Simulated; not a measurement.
# Te in [Kr] 4d10 5s2 5p4: an all-electron calculation

What are the levels of neutral tellurium, how large are its shells, and how does its energy divide?

The numbers are computed with a radial shooting solver on a logarithmic mesh, Libxc functionals (scalar-relativistic Kohn-Sham, BP86, spin-polarised, spherical densities, finite nucleus; open shells are filled with parallel spins first), except any that are marked as measured or tabulated.

### 1 The atom as given

```
element            : tellurium (Z = 52)
charge             : 0
electrons          : 52
configuration      : [Kr] 4d10 5s2 5p4
nuclear rms radius : 4.7423 fm
```

Outer shells as boxes (Hund's rule):

Te
```
[Kr] core
4d [↑↓][↑↓][↑↓][↑↓][↑↓]
5s [↑↓]
5p [↑↓][↑ ][↑ ]
```

### 2 Self-consistent calculation

Input:

```text
Z 52
configuration [Kr] 4d10 5s2 5p4
relativity scalar-relativistic
functional b88,p86
spin polarised
nucleus finite rms 4.7423 fm
c 137.035999084
```

The run is started by

```sh
$ python run_ks.py task.json out
```

This one command runs every case of the session in turn.

**Question.** What will this run give?

As calculated:

| quantity | value |
| --- | --- |
| total energy | -6795.48405 hartree |
| exchange-correlation share of it | 2.60 % |
| −T/E | 1.0477 |
| highest occupied level | 5p down, -5.372 eV |
| most extended occupied level | 5p down, <r> = 2.70 bohr |
| radius at density 0.001 e/bohr³ | 4.61 bohr |
| maxima of the radial density | 4 |
| ionisation energy, NIST | 9.010 (exp.) eV |

The radial density shows 4 maxima for 5 occupied principal shells; where shells overlap, one shows as a shoulder or not at all. −T/E is 1.048: with relativity the kinetic term as defined here no longer equals −E. Minus the highest eigenvalue, 5.372 eV, is 60 % of the tabulated ionisation energy (9.010 eV); the potential of a semilocal functional falls off too fast, so its top eigenvalue is too shallow. Open shells are spherical and high-spin; term and fine-structure splittings are not resolved. Spin-orbit splitting is averaged out at the scalar-relativistic level.

**Sources of the measured values.**

From NIST: ionisation energy of Te 9.00981 eV.

Timing: the run behind this needed 0.22 s of wall time on one thread (processor not recorded).
